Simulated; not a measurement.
# ZrHO+ (triplet): from Hartree-Fock to the top rungs, def2-TZVPP

Aim: climb from Hartree-Fock through coupled cluster for ZrHO+ (triplet) at one geometry and basis, and see what each rung misses.

Program: an electronic-structure code, Gaussian basis. Level of theory: def2-TZVPP, core rule «outside noble gas», up to 5 orbitals frozen. These are calculated values, not measurements.

Plan: UHF; CCSD(T) on ROHF; CCSD(T) on UHF; CCSDT(Q) on ROHF; CCSDT(Q) on UHF.

9 further runs of the same task are left out: 4 for a known fault of the program, 5 set aside as unsound or not needed.

## (1) What is computed

The geometry is a PBE0/def2-TZVP stationary point (not a proven minimum) of the parent state, kept for this charge and spin. No spin-orbit coupling is included. Elements past krypton take def2 core potentials.

3 atoms, charge 1, spin multiplicity 3.

Atoms are counted from 1 here; the program's logs count them from 0.

Bond lengths: Zr1–O2 1.861 Å, O2–H3 0.954 Å. Angles: Zr1–O2–H3 180.0°.

Coordinates:

```
Zr    0.0000    0.0000    1.5586
O     0.0000    0.0000   -0.3022
H     0.0000    0.0000   -1.2563
```

In the tables R marks a restricted open-shell determinant and U an unrestricted one; energies count from the table's Hartree-Fock row.

## (2) UHF

in.yaml reads:

```yaml
crystal:
  periodic: [false, false, false]
  atoms:
    - {symbol: Zr, position_ang: [0.000000, 0.000000, 1.558570]}
    - {symbol: O, position_ang: [0.000000, 0.000000, -0.302235]}
    - {symbol: H, position_ang: [0.000000, 0.000000, -1.256335]}
basis:
  gaussian: {orbitals: def2-TZVPP}
total_charge: 1
magnetization: {spin_polarized: true, initial_magnetization: 2}
hamiltonian: {xc: hf}
output: {orbitals: {seedname: orbitals}}
```

Run with:

```sh
> dft run in.yaml --threads 1 --pin off --events-out ev --progress --plain --max-ram 2816MiB --backend cpu
```

Output:

```text
Functional definition: HF
  name "HF"
  cite "Fock, Z. Phys. 61, 126 (1930) doi:10.1007/BF01340294"
  parent pbe
  exchange = exact_x
  correlation = 0
687 factors; their error is unknown
mean field evaluation 1: about -3299.2026 eV, gradient 6.1e1 eV
mean field evaluation 2: about -3293.6133 eV, gradient 7.1e1 eV
mean field evaluation 4: about -3312.9976 eV, gradient 1.6e0 eV
mean field evaluation 8: about -3313.0842 eV, gradient 3.5e-1 eV
mean field evaluation 16: about -3313.4604 eV, gradient 3.1e0 eV
mean field evaluation 32: about -3314.2650 eV, gradient 5.9e0 eV
mean field evaluation 64: about -3314.2741 eV, gradient 6.0e-1 eV
mean field evaluation 96: about -3312.5447 eV, gradient 1.3e1 eV
mean field evaluation 128: about -3313.1705 eV, gradient 4.8e-1 eV
mean field evaluation 160: about -3308.0853 eV, gradient 7.8e0 eV
mean field evaluation 192: about -3313.1423 eV, gradient 3.2e-1 eV
mean field evaluation 224: about -3313.1158 eV, gradient 5.4e0 eV
mean field -3314.48895129 eV, -121.8052223185 hartree, gradient 3.0e-5 eV, S^2 2.008162; 7 other end points of the search recorded, 0 dependent functions left out
reference -3314.48895129 eV, -121.8052223185 hartree; 11, 9 occupied and 90, 92 virtual orbitals, 687 factors
Total energy: -3314.48895129 eV, -121.8052223185 hartree
```

Wall time 5.5 s (1 thread of AMD EPYC 7R13, shared host).

From the report: ⟨S²⟩ of the determinant 2.008 (pure triplet: 2.00).

## (3) CCSD(T) on ROHF

Changes to in.yaml since step 2:

```diff
@@ -9,4 +9,4 @@
 total_charge: 1
-magnetization: {spin_polarized: true, initial_magnetization: 2}
-hamiltonian: {xc: hf}
-output: {orbitals: {seedname: orbitals}}
+magnetization: {spin_polarized: false, initial_magnetization: 2}
+correlation: {method: ccsd_t, electrons: outside_noble_gas}
+output: {forces: true}
```

Run with:

```sh
> dft run in.yaml --threads 2 --pin off --events-out ev --progress --plain --max-ram 16896MiB --backend cuda --devices 0, --max-vram 18GiB
```

Output:

```text
Functional definition: HF
  name "HF"
  cite "Fock, Z. Phys. 61, 126 (1930) doi:10.1007/BF01340294"
  parent pbe
  exchange = exact_x
  correlation = 0
660 factors; integrals over basis functions are off by at most 1.6e-3 eV
mean field evaluation 1: about -3301.7708 eV, gradient 8.3e1 eV
mean field evaluation 2: about -3301.7831 eV, gradient 8.3e1 eV
mean field evaluation 4: about -3313.1169 eV, gradient 2.2e1 eV
mean field evaluation 8: about -3314.3675 eV, gradient 9.1e-1 eV
mean field evaluation 16: about -3314.3822 eV, gradient 1.7e-6 eV
mean field evaluation 32: about -3313.8909 eV, gradient 7.1e-1 eV
mean field evaluation 64: about -3314.3801 eV, gradient 2.7e-1 eV
mean field evaluation 96: about -3310.7670 eV, gradient 1.3e1 eV
mean field evaluation 128: about -3314.0404 eV, gradient 6.7e0 eV
mean field evaluation 160: about -3314.2787 eV, gradient 1.2e0 eV
mean field evaluation 192: about -3313.8469 eV, gradient 3.4e-4 eV
mean field evaluation 224: about -3307.3444 eV, gradient 2.1e0 eV
mean field evaluation 256: about -3313.8469 eV, gradient 6.4e-2 eV
mean field evaluation 288: about -3308.4155 eV, gradient 7.4e0 eV
mean field evaluation 320: about -3313.0873 eV, gradient 4.4e-1 eV
mean field evaluation 352: about -3313.4938 eV, gradient 2.2e-1 eV
mean field evaluation 384: about -3312.1305 eV, gradient 7.8e-4 eV
mean field evaluation 416: about -3308.8782 eV, gradient 5.8e-1 eV
mean field evaluation 448: about -3307.4498 eV, gradient 2.0e1 eV
mean field evaluation 480: about -3308.2512 eV, gradient 6.9e-4 eV
mean field evaluation 512: about -3308.8391 eV, gradient 1.6e-1 eV
mean field evaluation 544: about -3308.8085 eV, gradient 8.6e-1 eV
mean field evaluation 576: about -3308.8403 eV, gradient 1.3e-3 eV
mean field evaluation 608: about -3308.4178 eV, gradient 1.2e-1 eV
mean field evaluation 640: about -3308.2487 eV, gradient 9.7e-1 eV
mean field evaluation 672: about -3306.9072 eV, gradient 4.5e-2 eV
mean field evaluation 704: about -3306.9073 eV, gradient 1.6e-3 eV
mean field evaluation 736: about -3306.8978 eV, gradient 1.4e-1 eV
mean field evaluation 768: about -3307.4001 eV, gradient 1.2e0 eV
mean field evaluation 800: about -3307.1567 eV, gradient 2.1e-2 eV
mean field evaluation 832: about -3307.2840 eV, gradient 1.2e0 eV
mean field evaluation 864: about -3313.1334 eV, gradient 4.7e-1 eV
mean field evaluation 896: about -3314.3821 eV, gradient 4.3e-2 eV
mean field evaluation 928: about -3312.4841 eV, gradient 6.3e0 eV
mean field evaluation 960: about -3309.7522 eV, gradient 6.0e0 eV
mean field evaluation 992: about -3308.8064 eV, gradient 1.3e1 eV
mean field evaluation 1024: about -3308.8384 eV, gradient 2.2e-1 eV
mean field evaluation 1056: about -3308.2439 eV, gradient 3.6e-1 eV
mean field evaluation 1088: about -3314.3822 eV, gradient 3.2e-4 eV
mean field evaluation 1120: about -3313.0655 eV, gradient 1.1e-1 eV
mean field evaluation 1152: about -3314.3822 eV, gradient 1.3e-2 eV
mean field evaluation 1184: about -3310.5895 eV, gradient 6.9e0 eV
mean field evaluation 1216: about -3313.1403 eV, gradient 4.5e-1 eV
mean field evaluation 1248: about -3313.2990 eV, gradient 3.3e0 eV
mean field evaluation 1280: about -3309.5884 eV, gradient 1.2e1 eV
mean field evaluation 1312: about -3307.8547 eV, gradient 1.1e1 eV
mean field evaluation 1344: about -3313.4667 eV, gradient 1.5e0 eV
mean field evaluation 1376: about -3313.1006 eV, gradient 8.4e-1 eV
mean field evaluation 1408: about -3312.1305 eV, gradient 2.8e-2 eV
mean field evaluation 1440: about -3308.2556 eV, gradient 1.7e-1 eV
mean field evaluation 1472: about -3308.4178 eV, gradient 1.2e-1 eV
mean field evaluation 1504: about -3308.2924 eV, gradient 5.1e-3 eV
mean field evaluation 1536: about -3313.8469 eV, gradient 8.7e-5 eV
mean field -3314.38219725 eV, -121.8012991799 hartree, gradient 3.1e-6 eV, S^2 2.000000; 24 other end points of the search recorded, 0 dependent functions left out
mean field evaluation 1568: about -3313.6311 eV, gradient 2.5e-4 eV
mean field evaluation 1600: about -3313.9164 eV, gradient 4.0e0 eV
mean field evaluation 1632: about -3314.4868 eV, gradient 2.9e-1 eV
mean field evaluation 1664: about -3308.3094 eV, gradient 2.3e0 eV
determinant -3314.38219725 eV, -121.8012991799 hartree, with singles and doubles -3322.37719936 eV, -122.0951100883 hartree
determinant -3313.84689117 eV, -121.7816270444 hartree, with singles and doubles -3321.90893682 eV, -122.0779017574 hartree
determinant -3313.50086107 eV, -121.7689106727 hartree, with singles and doubles -3321.38391970 eV, -122.0586077339 hartree
determinant -3313.42563772 eV, -121.7661462655 hartree, with singles and doubles -3321.35645574 eV, -122.0575984523 hartree
determinant -3313.06537487 eV, -121.7529068502 hartree, with singles and doubles -3321.07264179 eV, -122.0471684819 hartree
determinant -3312.23646093 eV, -121.7224448248 hartree, with singles and doubles -3320.11228089 eV, -122.0118758698 hartree
determinant -3312.13054390 eV, -121.7185524455 hartree, with singles and doubles -3320.13118940 eV, -122.0125707446 hartree
determinant -3314.38219725 eV, -121.8012991799 hartree, with singles and doubles -3322.35751636 eV, -122.0943867513 hartree
determinant -3313.84689117 eV, -121.7816270444 hartree, with singles and doubles -3321.88861664 eV, -122.0771550046 hartree
5 core orbitals not correlated: weight in the atoms' cores, before any rotation towards them, 0.930 or more for the frozen orbitals, at most 0.062 for the correlated occupied ones
reference -3314.38219725 eV, -121.8012991799 hartree; 6, 4 occupied and 90, 92 virtual orbitals, 660 factors
second order -7.94466573 eV of doubles, -0.00593528 eV of singles
cycle   1  -7.97531846 eV  change    6.5e-7 eV  update   3.8e-6
cycle   2  -7.97532023 eV  change   -1.8e-6 eV  update   2.8e-6
cycle   3  -7.97532010 eV  change    1.2e-7 eV  update   2.1e-6
cycle   4  -7.97532017 eV  change   -7.0e-8 eV  update   1.3e-6
cycle   5  -7.97531974 eV  change    4.3e-7 eV  update   1.2e-6
cycle   6  -7.97531990 eV  change   -1.6e-7 eV  update   9.9e-7
cycle   7  -7.97531979 eV  change    1.1e-7 eV  update   6.5e-7
cycle   8  -7.97532010 eV  change   -3.2e-7 eV  update   3.6e-7
cycle   9  -7.97531996 eV  change    1.4e-7 eV  update   1.9e-7
perturbative correction -0.35954669 eV, -0.0132130973 hartree
the calculation of the forces begins
Total energy: -3322.71706390 eV, -122.1075998799 hartree
Atom 0 at     0.000000     0.000000     1.558570 Å, force     0.000000     0.000000    -0.589053 eV/Å
Atom 1 at     0.000000     0.000000    -0.302235 Å, force     0.000000    -0.000000     0.963639 eV/Å
Atom 2 at     0.000000     0.000000    -1.256335 Å, force    -0.000000     0.000000    -0.374585 eV/Å
Dipole moment:    -0.000000     0.000000     0.492652 e Å
```

Run time: 10 s. Hardware: 1 × H100 (card shared with other runs) with 2 threads of AMD EPYC 7R13, shared host; peak host memory 0.99 GiB.

From the report: correlation -8.3349 eV; T1 0.025; largest double amplitude 0.03.

## (4) CCSD(T) on UHF

Changes to in.yaml since step 3:

```diff
@@ -9,3 +9,3 @@
 total_charge: 1
-magnetization: {spin_polarized: false, initial_magnetization: 2}
+magnetization: {spin_polarized: true, initial_magnetization: 2}
 correlation: {method: ccsd_t, electrons: outside_noble_gas}
```

Launched as before.

Output:

```text
Functional definition: HF
  name "HF"
  cite "Fock, Z. Phys. 61, 126 (1930) doi:10.1007/BF01340294"
  parent pbe
  exchange = exact_x
  correlation = 0
660 factors; integrals over basis functions are off by at most 1.6e-3 eV
mean field evaluation 1: about -3299.3160 eV, gradient 6.1e1 eV
mean field evaluation 2: about -3299.3309 eV, gradient 6.1e1 eV
mean field evaluation 4: about -3312.8242 eV, gradient 6.4e0 eV
mean field evaluation 8: about -3313.1809 eV, gradient 4.8e-1 eV
mean field evaluation 16: about -3313.5772 eV, gradient 3.2e0 eV
mean field evaluation 32: about -3313.6706 eV, gradient 6.8e-1 eV
mean field evaluation 64: about -3304.3219 eV, gradient 1.1e1 eV
mean field evaluation 96: about -3313.2509 eV, gradient 1.0e0 eV
mean field evaluation 128: about -3313.9305 eV, gradient 2.2e-6 eV
mean field evaluation 160: about -3314.4784 eV, gradient 5.3e-1 eV
mean field evaluation 192: about -3308.9644 eV, gradient 2.6e0 eV
mean field evaluation 224: about -3313.9305 eV, gradient 8.2e-3 eV
mean field evaluation 256: about -3312.7997 eV, gradient 2.2e-2 eV
mean field evaluation 288: about -3313.6311 eV, gradient 7.4e-3 eV
mean field evaluation 320: about -3312.7997 eV, gradient 4.9e-2 eV
mean field evaluation 352: about -3312.1931 eV, gradient 5.5e-2 eV
mean field evaluation 384: about -3307.5545 eV, gradient 1.2e1 eV
mean field evaluation 416: about -3308.1063 eV, gradient 1.7e1 eV
mean field evaluation 448: about -3308.6658 eV, gradient 2.6e-1 eV
mean field evaluation 480: about -3308.8742 eV, gradient 5.4e-4 eV
mean field evaluation 512: about -3308.3995 eV, gradient 5.7e-2 eV
mean field evaluation 544: about -3309.9285 eV, gradient 4.8e-2 eV
mean field evaluation 576: about -3309.0648 eV, gradient 2.9e-1 eV
mean field evaluation 608: about -3309.0722 eV, gradient 5.4e-4 eV
mean field evaluation 640: about -3309.0734 eV, gradient 1.7e-2 eV
mean field evaluation 672: about -3309.7115 eV, gradient 5.0e-1 eV
mean field evaluation 704: about -3309.5448 eV, gradient 2.7e0 eV
mean field evaluation 736: about -3308.6582 eV, gradient 5.6e-3 eV
mean field evaluation 768: about -3307.7149 eV, gradient 1.2e1 eV
mean field evaluation 800: about -3309.0910 eV, gradient 3.0e-2 eV
mean field evaluation 832: about -3309.0391 eV, gradient 2.2e0 eV
mean field evaluation 864: about -3309.0911 eV, gradient 9.8e-3 eV
mean field evaluation 896: about -3308.3999 eV, gradient 8.7e-3 eV
mean field evaluation 928: about -3308.3999 eV, gradient 3.3e-3 eV
mean field evaluation 960: about -3314.4891 eV, gradient 1.7e-4 eV
mean field evaluation 992: about -3313.3226 eV, gradient 6.6e-1 eV
mean field evaluation 1024: about -3313.5454 eV, gradient 1.6e-3 eV
mean field evaluation 1056: about -3312.3234 eV, gradient 8.3e0 eV
mean field evaluation 1088: about -3312.9741 eV, gradient 3.8e0 eV
mean field evaluation 1120: about -3312.8245 eV, gradient 6.5e0 eV
mean field evaluation 1152: about -3312.1930 eV, gradient 1.4e-1 eV
mean field evaluation 1184: about -3313.6128 eV, gradient 1.7e0 eV
mean field evaluation 1216: about -3307.7847 eV, gradient 1.0e1 eV
mean field evaluation 1248: about -3314.4544 eV, gradient 4.7e-1 eV
mean field evaluation 1280: about -3313.9032 eV, gradient 2.0e-1 eV
mean field -3314.48906552 eV, -121.8052265166 hartree, gradient 1.9e-6 eV, S^2 2.008162; 19 other end points of the search recorded, 0 dependent functions left out
determinant -3314.48906552 eV, -121.8052265166 hartree, with singles and doubles -3322.45963189 eV, -122.0981394280 hartree
determinant -3313.93049695 eV, -121.7846995001 hartree, with singles and doubles -3321.96919548 eV, -122.0801162223 hartree
determinant -3313.63112028 eV, -121.7736976105 hartree, with singles and doubles -3321.48655994 eV, -122.0623796935 hartree
determinant -3313.54544204 eV, -121.7705489931 hartree, with singles and doubles -3321.45109992 eV, -122.0610765616 hartree
determinant -3313.14266373 eV, -121.7557471632 hartree, with singles and doubles -3321.12807689 eV, -122.0492056843 hartree
determinant -3312.79971486 eV, -121.7431440250 hartree, with singles and doubles -3320.66157768 eV, -122.0320621546 hartree
determinant -3312.36852487 eV, -121.7272980851 hartree, with singles and doubles -3320.23167084 eV, -122.0162633695 hartree
determinant -3312.19313773 eV, -121.7208527263 hartree, with singles and doubles -3320.17523995 eV, -122.0141895726 hartree
determinant -3314.48906552 eV, -121.8052265166 hartree, with singles and doubles -3322.44270208 eV, -122.0975172690 hartree
determinant -3313.93049695 eV, -121.7846995001 hartree, with singles and doubles -3321.95090266 eV, -122.0794439736 hartree
5 core orbitals not correlated: weight in the atoms' cores, before any rotation towards them, 0.926 or more for the frozen orbitals, at most 0.065 for the correlated occupied ones
reference -3314.48906552 eV, -121.8052265166 hartree; 6, 4 occupied and 90, 92 virtual orbitals, 660 factors
second order -7.93475900 eV of doubles, -0.00000000 eV of singles
cycle   1  -7.95363718 eV  change   -6.2e-7 eV  update   4.0e-6
cycle   2  -7.95363664 eV  change    5.4e-7 eV  update   3.4e-6
cycle   3  -7.95363736 eV  change   -7.1e-7 eV  update   3.1e-6
cycle   4  -7.95363678 eV  change    5.7e-7 eV  update   2.3e-6
cycle   5  -7.95363711 eV  change   -3.3e-7 eV  update   1.5e-6
cycle   6  -7.95363695 eV  change    1.7e-7 eV  update   7.6e-7
cycle   7  -7.95363699 eV  change   -4.9e-8 eV  update   2.9e-7
perturbative correction -0.35798928 eV, -0.0131558635 hartree
the calculation of the forces begins
Total energy: -3322.80069180 eV, -122.1106731484 hartree
Atom 0 at     0.000000     0.000000     1.558570 Å, force    -0.000000     0.000000    -0.561382 eV/Å
Atom 1 at     0.000000     0.000000    -0.302235 Å, force    -0.000000    -0.000000     0.932470 eV/Å
Atom 2 at     0.000000     0.000000    -1.256335 Å, force    -0.000000     0.000000    -0.371088 eV/Å
Dipole moment:     0.000000     0.000000     0.501764 e Å
```

It took 19 s on 1 × H100 (card shared with other runs) with 2 threads of AMD EPYC 7R13, shared host; peak host memory 0.99 GiB.

From the report: ⟨S²⟩ of the determinant 2.008 (pure triplet: 2.00); correlation -8.3116 eV; T1 0.023; largest double amplitude 0.03.

(Part 1 of 2 ends here.)
